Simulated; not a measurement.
# Sc: candidate structures, part 3 of 3

Aim: relax 3 candidate structures of Sc by the same steps and rank them by energy.

DFT r2SCAN, scalar-relativistic, plane waves, PAW.

**10. The relaxation (candidate C)**


Input file input.yaml:

```yaml
crystal:
  lattice:
    - [1.7522075843, 1.0116375205, 2.2626767128]
    - [-1.7522075843, 1.0116375205, 2.2626767128]
    - [0.0, -2.0232750409, 2.2626767128]
  atoms:
    - { symbol: Sc, position: [0.0, 0.0, 0.0] }
basis:
  ecutwfc: 500
kpoints:
  mp_grid: { grid: [15, 15, 15] }
hamiltonian:
  xc: r2scan
scf:
  occupations: { method: gaussian, width: 0.1 }
output:
  forces: true
  stress: true
  eigenvalues: true
relax:
  adjacent_minimum: "off"
  f_tol: 0.01
  max_steps: 80
  cell: { stress_tol: 0.05 }
```

The program printed:

```text
Warning: RAYON_NUM_THREADS=1 ignored (pool sized by the plan → 1); use --threads N
Engine: dft, x86_64-unknown-linux-gnu
Pseudopotentials: kind: paw
Pseudopotential: Sc, paw, valence charge 11, recommended cutoff 500 eV (meta_gga), Sc.paw
Functional definition: r2SCAN
  parameter k0 = 0.174
  parameter k1 = 0.065
  parameter a1 = 4.9479
  exchange = r2scan_x(k0 = k0, k1 = k1, a1 = a1)
  correlation = r2scan_c
Crystal: 1 atoms, lattice volume = 24.065 Å³
Basis set: ecut = 500 eV, 609 PW (Γ), exchange–correlation on 96×96×96 points (64 copies of the dense FFT grid, shifted against one another)
Bands: 10, of which v1, the nominal top of the filled ones, is band 6 counted from 1 (5 counted from 0)
Symmetry: 12 space group operations
Space group: R-3m (ITA 166), of the structure as read, at distance tolerance 2.9e-5 Å
k-points: 344 of 3375
Non-local potential: Sc, projectors of the file, l = 0: 3, l = 1: 2, l = 2: 3, l = 3: 1
PAW form: soft (Blöchl's): semilocal exchange-correlation on the pseudo side does not see the compensation charge
PAW frozen core: Sc, regenerated for the run's functional (the file was generated under x = pbe(κ = 0.804, μ = 0.2195149727645171), c = pbe(β = 0.06672455060314922))
PAW one-centre angular grid: Sc, 590 points (default); XC on 160 Gauss nodes
Initial density: superposition of atomic densities (neutral atoms: chi_scale 0, normalization atom), corrected by the library's trained network
Initial wavefunctions: pseudopotential atomic-orbital guess
Functional: x = r2scan, c = r2scan; τ floored in thin density (d = 2e-4 eV/Å³)
SCF iter   1: F=—  HF=-2140.309676 eV  |F-HF|=—  |Δ(HF+E_count)|=         —  Δρ=1.13e-2  dr2=3.13e-2  dr2_τ=3.53e-3  ethr=1.77e-3  ⟨swp⟩=4.3  Hψ=18808  notcnv=0
preconditioner: auto → none  [metal: Δε(μ)=0.013 eV  Ē_g=4.345 eV  σ=0.100 eV  W_gap=0.07  n_scr=6 (ndim 8)  ℏωp=13.1 eV  f_vac=0.000  D(μ)=1.54/eV (n_scr^D=14)  sad-step TF]
SCF iter   2: F=—  HF=-2140.330436 eV  |F-HF|=—  |Δ(HF+E_count)|=   2.08e-2  Δρ=5.14e-3  dr2=7.58e-3  dr2_τ=2.24e-4  ethr=2.84e-4  ⟨swp⟩=3.0  Hψ=8706  notcnv=0  defer=74
SCF iter   3: F=—  HF=-2140.328976 eV  |F-HF|=—  |Δ(HF+E_count)|=   1.46e-3  Δρ=8.98e-4  dr2=1.05e-4  dr2_τ=2.70e-5  ethr=6.89e-5  ⟨swp⟩=2.7  Hψ=6469  notcnv=0  defer=74
SCF iter   4: F=—  HF=-2140.329084 eV  |F-HF|=—  |Δ(HF+E_count)|=   1.09e-4  Δρ=2.68e-4  dr2=7.88e-6  dr2_τ=1.01e-6  ethr=9.55e-7  ⟨swp⟩=2.8  Hψ=5230  notcnv=0  defer=74
SCF iter   5: F=—  HF=-2140.329096 eV  |F-HF|=—  |Δ(HF+E_count)|=   1.16e-5  Δρ=5.15e-5  dr2=2.73e-7  dr2_τ=2.07e-8  ethr=7.16e-8  ⟨swp⟩=2.9  Hψ=5238  notcnv=0  defer=74
SCF iter   6: F=-2140.329096 eV  HF=-2140.329096 eV  |F-HF|=1.86e-9  |Δ(HF+E_count)|=   4.66e-7  Δρ=5.96e-6  dr2=5.70e-9  dr2_τ=5.27e-10  ethr=9.09e-10  ⟨swp⟩=5.6  Hψ=15924  notcnv=0
SCF 1 converged in 6 iterations: F = -2140.329096 eV  dr2 = 5.70e-9
relax step   1: F+E_penalty+E_count = -2140.32909637 eV  Δ(F+E_penalty+E_count) = +0.000e0 eV  max|allowed force component| = 0.000e0 eV/Å  Δτ_max = 0.0000 Å  P = +2.449 GPa  Ω = 24.065 Å³  (6 SCF iters, dr2 threshold 1.00e-7 eV, accepted)
Crystal: 1 atoms, lattice volume = 24.574 Å³
Basis set: ecut = 500 eV, 633 PW (Γ), exchange–correlation on 96×96×96 points (64 copies of the dense FFT grid, shifted against one another)
Initial density: handed on by an earlier stage of this run
Initial wavefunctions: those handed on with the density
iter 1 solved again at ethr=9.49e-6 eV; its pass at ethr=3.10e-3 eV (dr2=1.04e-3 eV) is discarded
SCF iter   1: F=—  HF=-2140.383086 eV  |F-HF|=—  |Δ(HF+E_count)|=         —  Δρ=2.89e-3  dr2=1.09e-3  dr2_τ=2.11e-2  ethr=9.49e-6  ⟨swp⟩=1.7  Hψ=25644  notcnv=0
preconditioner: auto → none  [metal: Δε(μ)=0.011 eV  Ē_g=4.154 eV  σ=0.100 eV  W_gap=0.06  n_scr=6 (ndim 8)  ℏωp=13.0 eV  f_vac=0.000  D(μ)=1.64/eV (n_scr^D=14)]
SCF iter   2: F=—  HF=-2140.417360 eV  |F-HF|=—  |Δ(HF+E_count)|=   3.43e-2  Δρ=1.41e-3  dr2=4.66e-4  dr2_τ=2.37e-5  ethr=9.49e-6  ⟨swp⟩=2.0  Hψ=6880  notcnv=0
SCF iter   3: F=—  HF=-2140.417490 eV  |F-HF|=—  |Δ(HF+E_count)|=   1.30e-4  Δρ=7.62e-4  dr2=1.26e-4  dr2_τ=2.01e-6  ethr=4.24e-6  ⟨swp⟩=1.0  Hψ=3440  notcnv=0
SCF iter   4: F=—  HF=-2140.417587 eV  |F-HF|=—  |Δ(HF+E_count)|=   9.66e-5  Δρ=1.10e-4  dr2=2.43e-6  dr2_τ=3.75e-8  ethr=1.15e-6  ⟨swp⟩=2.5  Hψ=5047  notcnv=0
SCF iter   5: F=—  HF=-2140.417587 eV  |F-HF|=—  |Δ(HF+E_count)|=   4.48e-7  Δρ=5.17e-5  dr2=7.14e-7  dr2_τ=1.17e-8  ethr=2.21e-8  ⟨swp⟩=2.0  Hψ=4635  notcnv=0
SCF iter   6: F=—  HF=-2140.417587 eV  |F-HF|=—  |Δ(HF+E_count)|=   9.56e-8  Δρ=3.29e-5  dr2=2.73e-7  dr2_τ=5.29e-9  ethr=6.50e-9  ⟨swp⟩=1.0  Hψ=3440  notcnv=0
SCF iter   7: F=-2140.417587 eV  HF=-2140.417587 eV  |F-HF|=1.17e-8  |Δ(HF+E_count)|=   5.80e-8  Δρ=1.47e-5  dr2=5.37e-8  dr2_τ=9.99e-10  ethr=9.09e-10  ⟨swp⟩=3.0  Hψ=10652  notcnv=0
SCF 2 converged in 7 iterations: F = -2140.417587 eV  dr2 = 5.37e-8
relax step   2: F+E_penalty+E_count = -2140.41758716 eV  Δ(F+E_penalty+E_count) = -8.849e-2 eV  max|allowed force component| = 0.000e0 eV/Å  Δτ_max = 0.0000 Å  P = +1.173 GPa  Ω = 24.574 Å³  energy of the carried Pulay correction = -2.558e-4 eV  (7 SCF iters, dr2 threshold 1.00e-7 eV, accepted)
Crystal: 1 atoms, lattice volume = 24.635 Å³
iter 1 solved again at ethr=1.17e-5 eV; its pass at ethr=3.10e-3 eV (dr2=1.29e-3 eV) is discarded
SCF iter   1: F=—  HF=-2140.442946 eV  |F-HF|=—  |Δ(HF+E_count)|=         —  Δρ=3.20e-3  dr2=1.35e-3  dr2_τ=2.19e-2  ethr=1.17e-5  ⟨swp⟩=1.6  Hψ=25256  notcnv=0
preconditioner: auto → none  [metal: Δε(μ)=0.003 eV  Ē_g=4.171 eV  σ=0.100 eV  W_gap=0.02  n_scr=6 (ndim 8)  ℏωp=13.0 eV  f_vac=0.000  D(μ)=1.68/eV (n_scr^D=14)]
SCF iter   2: F=—  HF=-2140.480098 eV  |F-HF|=—  |Δ(HF+E_count)|=   3.72e-2  Δρ=1.55e-3  dr2=5.50e-4  dr2_τ=2.77e-5  ethr=1.17e-5  ⟨swp⟩=2.0  Hψ=6880  notcnv=0
SCF iter   3: F=—  HF=-2140.480272 eV  |F-HF|=—  |Δ(HF+E_count)|=   1.75e-4  Δρ=8.02e-4  dr2=1.29e-4  dr2_τ=2.00e-6  ethr=5.00e-6  ⟨swp⟩=1.0  Hψ=3440  notcnv=0
SCF iter   4: F=—  HF=-2140.480370 eV  |F-HF|=—  |Δ(HF+E_count)|=   9.79e-5  Δρ=1.05e-4  dr2=2.58e-6  dr2_τ=2.78e-8  ethr=1.18e-6  ⟨swp⟩=2.4  Hψ=4983  notcnv=0
SCF iter   5: F=—  HF=-2140.480370 eV  |F-HF|=—  |Δ(HF+E_count)|=   1.49e-7  Δρ=4.85e-5  dr2=6.43e-7  dr2_τ=1.09e-8  ethr=2.34e-8  ⟨swp⟩=1.0  Hψ=3481  notcnv=0
SCF iter   6: F=-2140.480371 eV  HF=-2140.480371 eV  |F-HF|=1.00e-8  |Δ(HF+E_count)|=   1.37e-7  Δρ=1.65e-5  dr2=7.42e-8  dr2_τ=1.23e-9  ethr=9.09e-10  ⟨swp⟩=3.0  Hψ=10680  notcnv=0
SCF 3 converged in 6 iterations: F = -2140.480371 eV  dr2 = 7.42e-8
relax step   3: F+E_penalty+E_count = -2140.48037054 eV  Δ(F+E_penalty+E_count) = -6.278e-2 eV  max|allowed force component| = 0.000e0 eV/Å  Δτ_max = 0.0000 Å  P = +1.005 GPa  Ω = 24.635 Å³  energy of the carried Pulay correction = -2.379e-4 eV  (6 SCF iters, dr2 threshold 1.00e-7 eV, accepted)
[... 12 lines left out ...]
relax step   4: F+E_penalty+E_count = -2140.50928610 eV  Δ(F+E_penalty+E_count) = -2.892e-2 eV  max|allowed force component| = 0.000e0 eV/Å  Δτ_max = 0.0000 Å  P = +0.355 GPa  Ω = 24.929 Å³  energy of the carried Pulay correction = -3.588e-4 eV  (7 SCF iters, dr2 threshold 1.00e-7 eV, accepted)
[... 11 lines left out ...]
relax step   5: F+E_penalty+E_count = -2140.51508765 eV  Δ(F+E_penalty+E_count) = -5.802e-3 eV  max|allowed force component| = 0.000e0 eV/Å  Δτ_max = 0.0000 Å  P = +0.218 GPa  Ω = 25.008 Å³  energy of the carried Pulay correction = -3.725e-4 eV  (7 SCF iters, dr2 threshold 1.00e-7 eV, accepted)
[... 8 lines left out ...]
relax step   6: F+E_penalty+E_count = -2140.51531884 eV  Δ(F+E_penalty+E_count) = -2.312e-4 eV  max|allowed force component| = 0.000e0 eV/Å  Δτ_max = 0.0000 Å  P = +0.016 GPa  Ω = 25.106 Å³  energy of the carried Pulay correction = -4.222e-4 eV  (4 SCF iters, dr2 threshold 1.00e-7 eV, accepted)
[... 8 lines left out ...]
relax step   7: F+E_penalty+E_count = -2140.51532012 eV  Δ(F+E_penalty+E_count) = -1.279e-6 eV  max|allowed force component| = 0.000e0 eV/Å  Δτ_max = 0.0000 Å  P = +0.002 GPa  Ω = 25.113 Å³  energy of the carried Pulay correction = -4.252e-4 eV  (4 SCF iters, dr2 threshold 8.92e-9 eV, accepted)
[... 9 lines left out ...]
relax step   8: F+E_penalty+E_count = -2140.51687947 eV  Δ(F+E_penalty+E_count) = -1.559e-3 eV  max|allowed force component| = 0.000e0 eV/Å  Δτ_max = 0.0000 Å  P = +0.003 GPa  Ω = 25.113 Å³  stress off target by 5.21e-2 GPa  SCF on the basis re-selected at this cell (its energy is not comparable with the rows above)  (6 SCF iters)
[... 9 lines left out ...]
relax step   9: F+E_penalty+E_count = -2140.51688378 eV  Δ(F+E_penalty+E_count) = -4.315e-6 eV  max|allowed force component| = 0.000e0 eV/Å  Δτ_max = 0.0000 Å  P = +0.001 GPa  Ω = 25.114 Å³  energy of the carried Pulay correction = -5.283e-7 eV  (4 SCF iters, dr2 threshold 6.79e-9 eV, accepted)
iter 1 solved again at ethr=2.95e-9 eV; its pass at ethr=3.10e-3 eV (dr2=3.25e-7 eV) is discarded
SCF iter   1: F=—  HF=-2140.516884 eV  |F-HF|=—  |Δ(HF+E_count)|=         —  Δρ=3.05e-6  dr2=1.69e-9  dr2_τ=1.16e-9  ethr=2.95e-9  ⟨swp⟩=3.0  Hψ=28560  notcnv=0
preconditioner: auto → none  [metal: Δε(μ)=0.015 eV  Ē_g=4.112 eV  σ=0.100 eV  W_gap=0.09  n_scr=8 (ndim 8)  ℏωp=12.8 eV  f_vac=0.000  D(μ)=2.16/eV (n_scr^D=26)]
SCF iter   2: F=—  HF=-2140.516884 eV  |F-HF|=—  |Δ(HF+E_count)|=  7.87e-11  Δρ=1.43e-6  dr2=2.38e-10  dr2_τ=7.91e-11  ethr=1.54e-11  ⟨swp⟩=1.3  Hψ=3553  notcnv=0
SCF iter   3: F=-2140.516884 eV  HF=-2140.516884 eV  |F-HF|=2.27e-12  |Δ(HF+E_count)|=  9.46e-11  Δρ=2.54e-7  dr2=4.34e-12  dr2_τ=1.86e-12  ethr=1.00e-12  ⟨swp⟩=3.9  Hψ=13285  notcnv=0
SCF 10 converged in 3 iterations: F = -2140.516884 eV  dr2 = 4.34e-12
relax step  10: F+E_penalty+E_count = -2140.51688361 eV  Δ(F+E_penalty+E_count) = +1.774e-7 eV  max|allowed force component| = 0.000e0 eV/Å  Δτ_max = 0.0000 Å  P = +0.001 GPa  Ω = 25.114 Å³  stress off target by 1.44e-3 GPa  SCF on the basis re-selected at this cell (its energy is not comparable with the rows above)  (3 SCF iters)
basis re-selected at this cell: Δ(F+E_penalty+E_count) = +1.774e-7 eV, ΔP = +0.000 GPa vs the last step (what re-selecting the basis moved, of the pressure what is left beyond the Pulay correction that the steps carried, after the strain that the cell walked since its last selection, with what the two solves' SCF thresholds leave and, on support functions, any second-order correction that the steps lacked; it is no measure of the basis error at this ecutwfc). This SCF's stress stands 1.44e-3 GPa from its target on what of the cell is left free (relax.cell.stress_tol is 5.00e-2 GPa) and its largest allowed force component is 0.00e0 eV/Å (relax.f_tol is 1.00e-2 eV/Å): within both
SCF converged after 3 iterations
Free energy (F): -2140.516884 eV
Harris-Foulkes:  -2140.516884 eV  (|F-HF|=2.27e-12)
Internal energy: -2140.506089 eV  (E = F + TS)
E sigma→0 (E₀):  -2140.511486 eV
Entropy (-TS):   -0.010795 eV (-10.795 meV/atom)
Fermi energy:    9.122767 eV
--- Per-component energies (eV) ---
  E_band       = -182.468662
  E_kinetic    = 259.799817
  E_local      = -846.924415  (includes V_loc(G=0)·N_el)
  E_nonlocal   = 81.830254
  E_hartree    = 287.893196
  E_xc         = -99.739771
  E_vxc        = -140.987272  (∫ρ·V_xc dr)
  E_paw        = -963.900798  (= ΣΔE_a)
  E_vpaw       = -121.289813  (= ΣTr[D̂ρ^β])
  E_aug_tail   = 0.000005  (compensation charges beyond the density's cutoff)
  E_vtau       = 9.316389  (kinetic-family band-sum trace: ∫τ·v_τ [+ j·A + Jᵃ·Aᵃ] dr)
  E_ewald      = -859.225885
  E_core_change = -0.238492  (= ΣΔE_core)
  E_smearing   = -0.010795  (= −TS)
  E_closure    = 0.000000  (closes the sum)
  Σ components = -2140.516884   (vs F -2140.516884, Δ=0.00e0)
--- Forces (eV/Å), atoms counted from 1 ---
  atom   1  Sc     0.00000000     0.00000000     0.00000000
  max |Σ_I F_I| component: 1.18e-30 eV/Å
--- Stress (GPa, compression-positive) ---
        0.000654       0.000000      -0.000000
        0.000000       0.000654       0.000000
       -0.000000       0.000000       0.001443
  P = ⅓ Tr σ = 0.0009 GPa (0.009 kbar)
--- Band table (eV; the first three rows and the last of 344) ---
  k-point 0: bands = ["-42.5236", "-19.9461", "-19.9461", "-19.9461", "3.6065", "10.8885", "10.8885", "10.8886", "12.3076", "12.3076"]
  k-point 1: bands = ["-42.5212", "-19.9631", "-19.9483", "-19.9483", "3.7225", "10.7977", "10.9307", "10.9308", "12.2767", "12.2767"]
  k-point 2: bands = ["-42.5143", "-20.0111", "-19.9544", "-19.9544", "4.0626", "10.5534", "11.0322", "11.0324", "12.2166", "12.2166"]
  k-point 343: bands = ["-42.4660", "-20.3226", "-20.0078", "-19.9982", "7.4132", "9.0847", "10.6937", "10.8459", "13.1439", "13.3053"]
--- Relaxed structure (8 steps of the walk, 8 accepted, 2 SCFs on fresh bases) ---
  F+E_penalty+E_count = -2140.51688361 eV   max|allowed force component| = 0.000e0 eV/Å   (the final SCF, on the basis selected at the relaxed cell)
  cell:  # Å, volume = 25.1141 Å³
    - [1.6435506896349548, 0.9489044331073054, 2.6838699822614593]
    - [-1.6435506896349548, 0.9489044331073054, 2.6838699822614593]
    - [1.0394701956125881e-17, -1.8978088661553032, 2.683869982282428]
  atoms:
    - { symbol: Sc, position: [0.0, 0.0, 0.0] }
```

Run time: 69 s. Hardware: 1 thread of an x86-64 CPU, shared host; peak memory 0.54 GiB.

The steps of the relaxation:

| step | E - E(step 1) (eV/cell) | largest force component (eV/Å) | pressure (GPa) | volume (Å³) |
| --- | --- | --- | --- | --- |
| 1 | 0.0000 | 0.0000 | 2.45 | 24.06 |
| 2 | -0.0885 | 0.0000 | 1.17 | 24.57 |
| 3 | -0.1513 | 0.0000 | 1.00 | 24.63 |
| 4 | -0.1802 | 0.0000 | 0.35 | 24.93 |
| 5 | -0.1860 | 0.0000 | 0.22 | 25.01 |
| 6 | -0.1862 | 0.0000 | 0.02 | 25.11 |
| 7 | -0.1862 | 0.0000 | 0.00 | 25.11 |
| 8 | -0.1878 | 0.0000 | 0.00 | 25.11 |
| 9 | -0.1878 | 0.0000 | 0.00 | 25.11 |
| 10 | -0.1878 | 0.0000 | 0.00 | 25.11 |

Step 1 is the start. Steps 8, 10 each repeat the geometry before them on a plane-wave basis chosen anew, so the energy can jump there without any move.

Lengths and angles in the start's conventional setting:

|  | before | after | change |
| --- | --- | --- | --- |
| a (Å) | 3.504 | 3.287 | -6.2 % |
| b (Å) | 3.504 | 3.287 | -6.2 % |
| c (Å) | 6.788 | 8.052 | +18.6 % |
| volume (Å³/atom) | 24.06 | 25.11 | +4.4 % |
| shortest distance (Å) | 3.035 | 3.287 | +8.3 % |
| space group (0.01 Å) | R-3m | Fm-3m | changed |

**11. Results**

The summary covers parts 1 to 3. Changes of volume or cell count from the first structure of part 1.

```
candidate                                                              start  space group at the end  atoms  volume (Å³/atom)  energy above the lowest (meV/atom)  gap on the mesh (eV)
        C                                 alpha-mercury type (R-3m, No. 166)                   Fm-3m      1             25.11                                 0.0                  0.00
        B                                          bcc type (Im-3m, No. 229)                   Im-3m      1             25.08                                17.3                  0.00
        A  structure listed in a database for this formula (I4/mcm, No. 140)                  I4/mcm      4             25.97                               149.0                  0.00
```

The lowest is C, in Fm-3m; B follows 17 meV/atom higher. The ranking holds among these candidates alone. Candidate C ended in another space group than at the start: R-3m to Fm-3m.
